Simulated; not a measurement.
# C, C215 defect cell: relaxing cell and atoms, single point and relaxing the atoms, part 4 of 4

The task, for C, C215 defect cell: 4 runs in a chain (relaxing cell and atoms, single point and relaxing the atoms).

DFT PBEsol, scalar-relativistic, plane waves, PAW. Earlier steps stand in the parts before.

## 5. Relaxing the atoms

It takes the final geometry of step 3: 1 atom is removed; 1 atom is set at new places.

The input, input.yaml:

```yaml
crystal:
  lattice:
    - [10.6615607022, 0.0, 0.0]
    - [0.0, 10.6615607022, 0.0]
    - [0.0, 0.0, 10.6615607022]
  atoms:
    - { symbol: C, position: [0.8333333333, 0.1666666667, 0.0] }
    - { symbol: C, position: [0.8333333333, 0.0, 0.1666666667] }
    - { symbol: C, position: [0.3333333333, 0.0, 0.0] }
    - { symbol: C, position: [0.5, 0.1666666667, 0.0] }
    - { symbol: C, position: [0.6666666667, 0.3333333333, 0.0] }
    - { symbol: C, position: [0.8333333333, 0.5, 0.0] }
    - { symbol: C, position: [0.5, 0.0, 0.1666666667] }
    - { symbol: C, position: [0.6666666667, 0.1666666667, 0.1666666667] }
    - { symbol: C, position: [0.8333333333, 0.3333333333, 0.1666666667] }
    - { symbol: C, position: [0.6666666667, 0.0, 0.3333333333] }
    - { symbol: C, position: [0.8333333333, 0.1666666667, 0.3333333333] }
    - { symbol: C, position: [0.8333333333, 0.0, 0.5] }
    - { symbol: C, position: [0.0, 0.0, 0.0] }
    - { symbol: C, position: [0.1666666667, 0.1666666667, 0.0] }
    - { symbol: C, position: [0.3333333333, 0.3333333333, 0.0] }
    - { symbol: C, position: [0.5, 0.5, 0.0] }
    - { symbol: C, position: [0.6666666667, 0.6666666667, 0.0] }
    - { symbol: C, position: [0.8333333333, 0.8333333333, 0.0] }
    - { symbol: C, position: [0.1666666667, 0.0, 0.1666666667] }
    - { symbol: C, position: [0.3333333333, 0.1666666667, 0.1666666667] }
    - { symbol: C, position: [0.5, 0.3333333333, 0.1666666667] }
    - { symbol: C, position: [0.6666666667, 0.5, 0.1666666667] }
    - { symbol: C, position: [0.8333333333, 0.6666666667, 0.1666666667] }
    - { symbol: C, position: [0.3333333333, 0.0, 0.3333333333] }
    - { symbol: C, position: [0.5, 0.1666666667, 0.3333333333] }
    - { symbol: C, position: [0.6666666667, 0.3333333333, 0.3333333333] }
    - { symbol: C, position: [0.8333333333, 0.5, 0.3333333333] }
    - { symbol: C, position: [0.5, 0.0, 0.5] }
    - { symbol: C, position: [0.6666666667, 0.1666666667, 0.5] }
    - { symbol: C, position: [0.8333333333, 0.3333333333, 0.5] }
    - { symbol: C, position: [0.6666666667, 0.0, 0.6666666667] }
    - { symbol: C, position: [0.8333333333, 0.1666666667, 0.6666666667] }
    - { symbol: C, position: [0.8333333333, 0.0, 0.8333333333] }
    - { symbol: C, position: [0.0, 0.3333333333, 0.0] }
    - { symbol: C, position: [0.1666666667, 0.5, 0.0] }
    - { symbol: C, position: [0.3333333333, 0.6666666667, 0.0] }
    - { symbol: C, position: [0.5, 0.8333333333, 0.0] }
    - { symbol: C, position: [0.0, 0.1666666667, 0.1666666667] }
    - { symbol: C, position: [0.1666666667, 0.3333333333, 0.1666666667] }
    - { symbol: C, position: [0.3333333333, 0.5, 0.1666666667] }
    - { symbol: C, position: [0.5, 0.6666666667, 0.1666666667] }
    - { symbol: C, position: [0.6666666667, 0.8333333333, 0.1666666667] }
    - { symbol: C, position: [0.0, 0.0, 0.3333333333] }
    - { symbol: C, position: [0.1666666667, 0.1666666667, 0.3333333333] }
    - { symbol: C, position: [0.3333333333, 0.3333333333, 0.3333333333] }
    - { symbol: C, position: [0.5, 0.5, 0.3333333333] }
    - { symbol: C, position: [0.6666666667, 0.6666666667, 0.3333333333] }
    - { symbol: C, position: [0.8333333333, 0.8333333333, 0.3333333333] }
    - { symbol: C, position: [0.1666666667, 0.0, 0.5] }
    - { symbol: C, position: [0.3333333333, 0.1666666667, 0.5] }
    - { symbol: C, position: [0.5, 0.3333333333, 0.5] }
    - { symbol: C, position: [0.6666666667, 0.5, 0.5] }
    - { symbol: C, position: [0.8333333333, 0.6666666667, 0.5] }
    - { symbol: C, position: [0.3333333333, 0.0, 0.6666666667] }
    - { symbol: C, position: [0.5, 0.1666666667, 0.6666666667] }
    - { symbol: C, position: [0.6666666667, 0.3333333333, 0.6666666667] }
    - { symbol: C, position: [0.8333333333, 0.5, 0.6666666667] }
    - { symbol: C, position: [0.5, 0.0, 0.8333333333] }
    - { symbol: C, position: [0.6666666667, 0.1666666667, 0.8333333333] }
    - { symbol: C, position: [0.8333333333, 0.3333333333, 0.8333333333] }
    - { symbol: C, position: [0.0, 0.6666666667, 0.0] }
    - { symbol: C, position: [0.1666666667, 0.8333333333, 0.0] }
    - { symbol: C, position: [0.0, 0.5, 0.1666666667] }
    - { symbol: C, position: [0.1666666667, 0.6666666667, 0.1666666667] }
    - { symbol: C, position: [0.3333333333, 0.8333333333, 0.1666666667] }
    - { symbol: C, position: [0.0, 0.3333333333, 0.3333333333] }
    - { symbol: C, position: [0.1666666667, 0.5, 0.3333333333] }
    - { symbol: C, position: [0.3333333333, 0.6666666667, 0.3333333333] }
    - { symbol: C, position: [0.5, 0.8333333333, 0.3333333333] }
    - { symbol: C, position: [0.0, 0.1666666667, 0.5] }
    - { symbol: C, position: [0.1666666667, 0.3333333333, 0.5] }
    - { symbol: C, position: [0.3333333333, 0.5, 0.5] }
    - { symbol: C, position: [0.5, 0.6666666667, 0.5] }
    - { symbol: C, position: [0.6666666667, 0.8333333333, 0.5] }
    - { symbol: C, position: [0.0, 0.0, 0.6666666667] }
    - { symbol: C, position: [0.1666666667, 0.1666666667, 0.6666666667] }
    - { symbol: C, position: [0.3333333333, 0.3333333333, 0.6666666667] }
    - { symbol: C, position: [0.5, 0.5, 0.6666666667] }
    - { symbol: C, position: [0.6666666667, 0.6666666667, 0.6666666667] }
    - { symbol: C, position: [0.8333333333, 0.8333333333, 0.6666666667] }
    - { symbol: C, position: [0.1666666667, 0.0, 0.8333333333] }
    - { symbol: C, position: [0.3333333333, 0.1666666667, 0.8333333333] }
    - { symbol: C, position: [0.5, 0.3333333333, 0.8333333333] }
    - { symbol: C, position: [0.6666666667, 0.5, 0.8333333333] }
    - { symbol: C, position: [0.8333333333, 0.6666666667, 0.8333333333] }
    - { symbol: C, position: [0.0, 0.8333333333, 0.1666666667] }
    - { symbol: C, position: [0.0, 0.6666666667, 0.3333333333] }
    - { symbol: C, position: [0.1666666667, 0.8333333333, 0.3333333333] }
    - { symbol: C, position: [0.0, 0.5, 0.5] }
    - { symbol: C, position: [0.1666666667, 0.6666666667, 0.5] }
    - { symbol: C, position: [0.3333333333, 0.8333333333, 0.5] }
    - { symbol: C, position: [0.0, 0.3333333333, 0.6666666667] }
    - { symbol: C, position: [0.1666666667, 0.5, 0.6666666667] }
    - { symbol: C, position: [0.3333333333, 0.6666666667, 0.6666666667] }
    - { symbol: C, position: [0.5, 0.8333333333, 0.6666666667] }
    - { symbol: C, position: [0.0, 0.1666666667, 0.8333333333] }
    - { symbol: C, position: [0.1666666667, 0.3333333333, 0.8333333333] }
    - { symbol: C, position: [0.3333333333, 0.5, 0.8333333333] }
    - { symbol: C, position: [0.5, 0.6666666667, 0.8333333333] }
    - { symbol: C, position: [0.6666666667, 0.8333333333, 0.8333333333] }
    - { symbol: C, position: [0.0, 0.8333333333, 0.5] }
    - { symbol: C, position: [0.0, 0.6666666667, 0.6666666667] }
    - { symbol: C, position: [0.1666666667, 0.8333333333, 0.6666666667] }
    - { symbol: C, position: [0.0, 0.5, 0.8333333333] }
    - { symbol: C, position: [0.1666666667, 0.6666666667, 0.8333333333] }
    - { symbol: C, position: [0.3333333333, 0.8333333333, 0.8333333333] }
    - { symbol: C, position: [0.0, 0.8333333333, 0.8333333333] }
    - { symbol: C, position: [0.7083333333, 0.0416666667, 0.0416666667] }
    - { symbol: C, position: [0.9166666667, 0.25, 0.0833333333] }
    - { symbol: C, position: [0.9166666667, 0.0833333333, 0.25] }
    - { symbol: C, position: [0.4166666667, 0.0833333333, 0.0833333333] }
    - { symbol: C, position: [0.5833333333, 0.25, 0.0833333333] }
    - { symbol: C, position: [0.75, 0.4166666667, 0.0833333333] }
    - { symbol: C, position: [0.9166666667, 0.5833333333, 0.0833333333] }
    - { symbol: C, position: [0.5833333333, 0.0833333333, 0.25] }
    - { symbol: C, position: [0.75, 0.25, 0.25] }
    - { symbol: C, position: [0.9166666667, 0.4166666667, 0.25] }
    - { symbol: C, position: [0.75, 0.0833333333, 0.4166666667] }
    - { symbol: C, position: [0.9166666667, 0.25, 0.4166666667] }
    - { symbol: C, position: [0.9166666667, 0.0833333333, 0.5833333333] }
    - { symbol: C, position: [0.0833333333, 0.0833333333, 0.0833333333] }
    - { symbol: C, position: [0.25, 0.25, 0.0833333333] }
    - { symbol: C, position: [0.4166666667, 0.4166666667, 0.0833333333] }
    - { symbol: C, position: [0.5833333333, 0.5833333333, 0.0833333333] }
    - { symbol: C, position: [0.75, 0.75, 0.0833333333] }
    - { symbol: C, position: [0.9166666667, 0.9166666667, 0.0833333333] }
    - { symbol: C, position: [0.25, 0.0833333333, 0.25] }
    - { symbol: C, position: [0.4166666667, 0.25, 0.25] }
    - { symbol: C, position: [0.5833333333, 0.4166666667, 0.25] }
    - { symbol: C, position: [0.75, 0.5833333333, 0.25] }
    - { symbol: C, position: [0.9166666667, 0.75, 0.25] }
    - { symbol: C, position: [0.4166666667, 0.0833333333, 0.4166666667] }
    - { symbol: C, position: [0.5833333333, 0.25, 0.4166666667] }
    - { symbol: C, position: [0.75, 0.4166666667, 0.4166666667] }
    - { symbol: C, position: [0.9166666667, 0.5833333333, 0.4166666667] }
    - { symbol: C, position: [0.5833333333, 0.0833333333, 0.5833333333] }
    - { symbol: C, position: [0.75, 0.25, 0.5833333333] }
    - { symbol: C, position: [0.9166666667, 0.4166666667, 0.5833333333] }
    - { symbol: C, position: [0.75, 0.0833333333, 0.75] }
    - { symbol: C, position: [0.9166666667, 0.25, 0.75] }
    - { symbol: C, position: [0.9166666667, 0.0833333333, 0.9166666667] }
    - { symbol: C, position: [0.0833333333, 0.4166666667, 0.0833333333] }
    - { symbol: C, position: [0.25, 0.5833333333, 0.0833333333] }
    - { symbol: C, position: [0.4166666667, 0.75, 0.0833333333] }
    - { symbol: C, position: [0.5833333333, 0.9166666667, 0.0833333333] }
    - { symbol: C, position: [0.0833333333, 0.25, 0.25] }
    - { symbol: C, position: [0.25, 0.4166666667, 0.25] }
    - { symbol: C, position: [0.4166666667, 0.5833333333, 0.25] }
    - { symbol: C, position: [0.5833333333, 0.75, 0.25] }
    - { symbol: C, position: [0.75, 0.9166666667, 0.25] }
    - { symbol: C, position: [0.0833333333, 0.0833333333, 0.4166666667] }
    - { symbol: C, position: [0.25, 0.25, 0.4166666667] }
    - { symbol: C, position: [0.4166666667, 0.4166666667, 0.4166666667] }
    - { symbol: C, position: [0.5833333333, 0.5833333333, 0.4166666667] }
    - { symbol: C, position: [0.75, 0.75, 0.4166666667] }
    - { symbol: C, position: [0.9166666667, 0.9166666667, 0.4166666667] }
    - { symbol: C, position: [0.25, 0.0833333333, 0.5833333333] }
    - { symbol: C, position: [0.4166666667, 0.25, 0.5833333333] }
    - { symbol: C, position: [0.5833333333, 0.4166666667, 0.5833333333] }
    - { symbol: C, position: [0.75, 0.5833333333, 0.5833333333] }
    - { symbol: C, position: [0.9166666667, 0.75, 0.5833333333] }
    - { symbol: C, position: [0.4166666667, 0.0833333333, 0.75] }
    - { symbol: C, position: [0.5833333333, 0.25, 0.75] }
    - { symbol: C, position: [0.75, 0.4166666667, 0.75] }
    - { symbol: C, position: [0.9166666667, 0.5833333333, 0.75] }
    - { symbol: C, position: [0.5833333333, 0.0833333333, 0.9166666667] }
    - { symbol: C, position: [0.75, 0.25, 0.9166666667] }
    - { symbol: C, position: [0.9166666667, 0.4166666667, 0.9166666667] }
    - { symbol: C, position: [0.0833333333, 0.75, 0.0833333333] }
    - { symbol: C, position: [0.25, 0.9166666667, 0.0833333333] }
    - { symbol: C, position: [0.0833333333, 0.5833333333, 0.25] }
    - { symbol: C, position: [0.25, 0.75, 0.25] }
    - { symbol: C, position: [0.4166666667, 0.9166666667, 0.25] }
    - { symbol: C, position: [0.0833333333, 0.4166666667, 0.4166666667] }
    - { symbol: C, position: [0.25, 0.5833333333, 0.4166666667] }
    - { symbol: C, position: [0.4166666667, 0.75, 0.4166666667] }
    - { symbol: C, position: [0.5833333333, 0.9166666667, 0.4166666667] }
    - { symbol: C, position: [0.0833333333, 0.25, 0.5833333333] }
    - { symbol: C, position: [0.25, 0.4166666667, 0.5833333333] }
    - { symbol: C, position: [0.4166666667, 0.5833333333, 0.5833333333] }
    - { symbol: C, position: [0.5833333333, 0.75, 0.5833333333] }
    - { symbol: C, position: [0.75, 0.9166666667, 0.5833333333] }
    - { symbol: C, position: [0.0833333333, 0.0833333333, 0.75] }
    - { symbol: C, position: [0.25, 0.25, 0.75] }
    - { symbol: C, position: [0.4166666667, 0.4166666667, 0.75] }
    - { symbol: C, position: [0.5833333333, 0.5833333333, 0.75] }
    - { symbol: C, position: [0.75, 0.75, 0.75] }
    - { symbol: C, position: [0.9166666667, 0.9166666667, 0.75] }
    - { symbol: C, position: [0.25, 0.0833333333, 0.9166666667] }
    - { symbol: C, position: [0.4166666667, 0.25, 0.9166666667] }
    - { symbol: C, position: [0.5833333333, 0.4166666667, 0.9166666667] }
    - { symbol: C, position: [0.75, 0.5833333333, 0.9166666667] }
    - { symbol: C, position: [0.9166666667, 0.75, 0.9166666667] }
    - { symbol: C, position: [0.0833333333, 0.9166666667, 0.25] }
    - { symbol: C, position: [0.0833333333, 0.75, 0.4166666667] }
    - { symbol: C, position: [0.25, 0.9166666667, 0.4166666667] }
    - { symbol: C, position: [0.0833333333, 0.5833333333, 0.5833333333] }
    - { symbol: C, position: [0.25, 0.75, 0.5833333333] }
    - { symbol: C, position: [0.4166666667, 0.9166666667, 0.5833333333] }
    - { symbol: C, position: [0.0833333333, 0.4166666667, 0.75] }
    - { symbol: C, position: [0.25, 0.5833333333, 0.75] }
    - { symbol: C, position: [0.4166666667, 0.75, 0.75] }
    - { symbol: C, position: [0.5833333333, 0.9166666667, 0.75] }
    - { symbol: C, position: [0.0833333333, 0.25, 0.9166666667] }
    - { symbol: C, position: [0.25, 0.4166666667, 0.9166666667] }
    - { symbol: C, position: [0.4166666667, 0.5833333333, 0.9166666667] }
    - { symbol: C, position: [0.5833333333, 0.75, 0.9166666667] }
    - { symbol: C, position: [0.75, 0.9166666667, 0.9166666667] }
    - { symbol: C, position: [0.0833333333, 0.9166666667, 0.5833333333] }
    - { symbol: C, position: [0.0833333333, 0.75, 0.75] }
    - { symbol: C, position: [0.25, 0.9166666667, 0.75] }
    - { symbol: C, position: [0.0833333333, 0.5833333333, 0.9166666667] }
    - { symbol: C, position: [0.25, 0.75, 0.9166666667] }
    - { symbol: C, position: [0.4166666667, 0.9166666667, 0.9166666667] }
    - { symbol: C, position: [0.0833333333, 0.9166666667, 0.9166666667] }
scf:
  occupations: { method: gaussian, width: 0.02 }
output:
  forces: true
  stress: false
  eigenvalues: true
hamiltonian:
  xc: pbesol
kpoints:
  mp_grid: { grid: [1, 1, 1] }
relax:
  f_tol: 0.02
  adjacent_minimum: "off"
  escape_saddle: false
```

Run with:

```console
> dft run input.yaml --threads 4 --pin off --max-ram 14336MiB --backend cpu --events-out ev --progress --plain --runs-dir out
```

The log of the run, shortened:

```text
Warning: RAYON_NUM_THREADS=4 ignored (pool sized by the plan → 4); use --threads N
[...]
Pseudopotentials: kind: paw
Pseudopotential: C, paw, valence charge 4, recommended cutoff 420 eV (normal), C.paw
Functional definition: PBEsol
[...]
Crystal: 215 atoms, lattice volume = 1211.888 Å³
Basis set: ecut = 420 eV, 23703 PW (Γ), exchange–correlation on 144×144×144 points (8 copies of the dense FFT grid, shifted against one another)
[...]
    - { symbol: C, position: [0.08404897415815342, 0.7499834056036019, 0.7499834056036019] }
    - { symbol: C, position: [0.25098501030055503, 0.9170380225605026, 0.7506343647626947] }
    - { symbol: C, position: [0.0837816674191806, 0.5831701000974734, 0.9165334920479031] }
    - { symbol: C, position: [0.25098501030055503, 0.7506343647626947, 0.9170380225605026] }
    - { symbol: C, position: [0.4190914125822934, 0.9184333149945353, 0.9184333149945353] }
    - { symbol: C, position: [0.08370844206041579, 0.9165973150893693, 0.9165973150893693] }
```

Wall time 2.5 min (4 threads of Intel Xeon Platinum 8488C (Sapphire Rapids), shared host); peak memory 2.2 GiB.

The steps of the relaxation:

```
step  energy from step 1 (eV/cell)  largest force component (eV/Å)
   1                        0.0000                          2.9329
   2                       -0.9535                          0.5894
   3                       -1.0614                          0.2374
   4                       -1.0805                          0.0652
   5                       -1.0744                          0.1394
   6                       -1.0808                          0.0584
   7                       -1.0813                          0.0007
```

Step 1 is the start. Step 5 was tried and not accepted.

## 6. Summary of results

This closing draws on all 4 parts.

| step | system | set | k mesh | energy above the lowest (eV) | gap on the mesh (eV) | time |
| --- | --- | --- | --- | --- | --- | --- |
| 2 | C | A | 26×26×26 | n/a | 4.04 | 3.5 s |
| 3 | C | B | 1×1×1 | n/a | 4.06 | 10 s |
| 4 | C215 defect cell | C | 1×1×1 | 0.000 | 0.00 | 74 s |
| 5 | C215 defect cell | C | 1×1×1 | 2.560 | 0.00 | 2.5 min |

Energies compare only among runs of one formula, size, charge, level and basis; each such set counts from its lowest member. The letters name the sets, whose settings differ as the inputs show.

| quantity | value |
| --- | --- |
| relaxed cell, step 2 (conventional) | a = 3.554 Å, b = 3.554 Å, c = 3.554 Å, α = 90.00°, β = 90.00°, γ = 90.00° |

**Reading.** A measured lattice constant a of C is 3.567 Å (powder; quoted in “Characterization of the Materials Synthesized by High Pressure-High Temperature Treatment of a Polymer Derived t-BC2N Ceramic”, 2011, pmc:5448883); the calculated 3.554 Å misses it by -0.4 %. That is the cell relaxed with PBEsol, without thermal expansion or zero-point motion. A measured gap of C is 5.5 eV (quoted in “Fermi level pinning by defects can explain the large reported carbon 1s binding energy variations in diamond”, 2019, arxiv:1902.02958); the calculated 4.06 eV misses it by -1.44 eV. 2 values of this kind are on record in papers (5.47 to 5.5 eV); this one was drawn at random among those near their median. It is a Kohn-Sham gap, without temperature or zero-point motion. Semilocal functionals usually fall short of measured gaps.
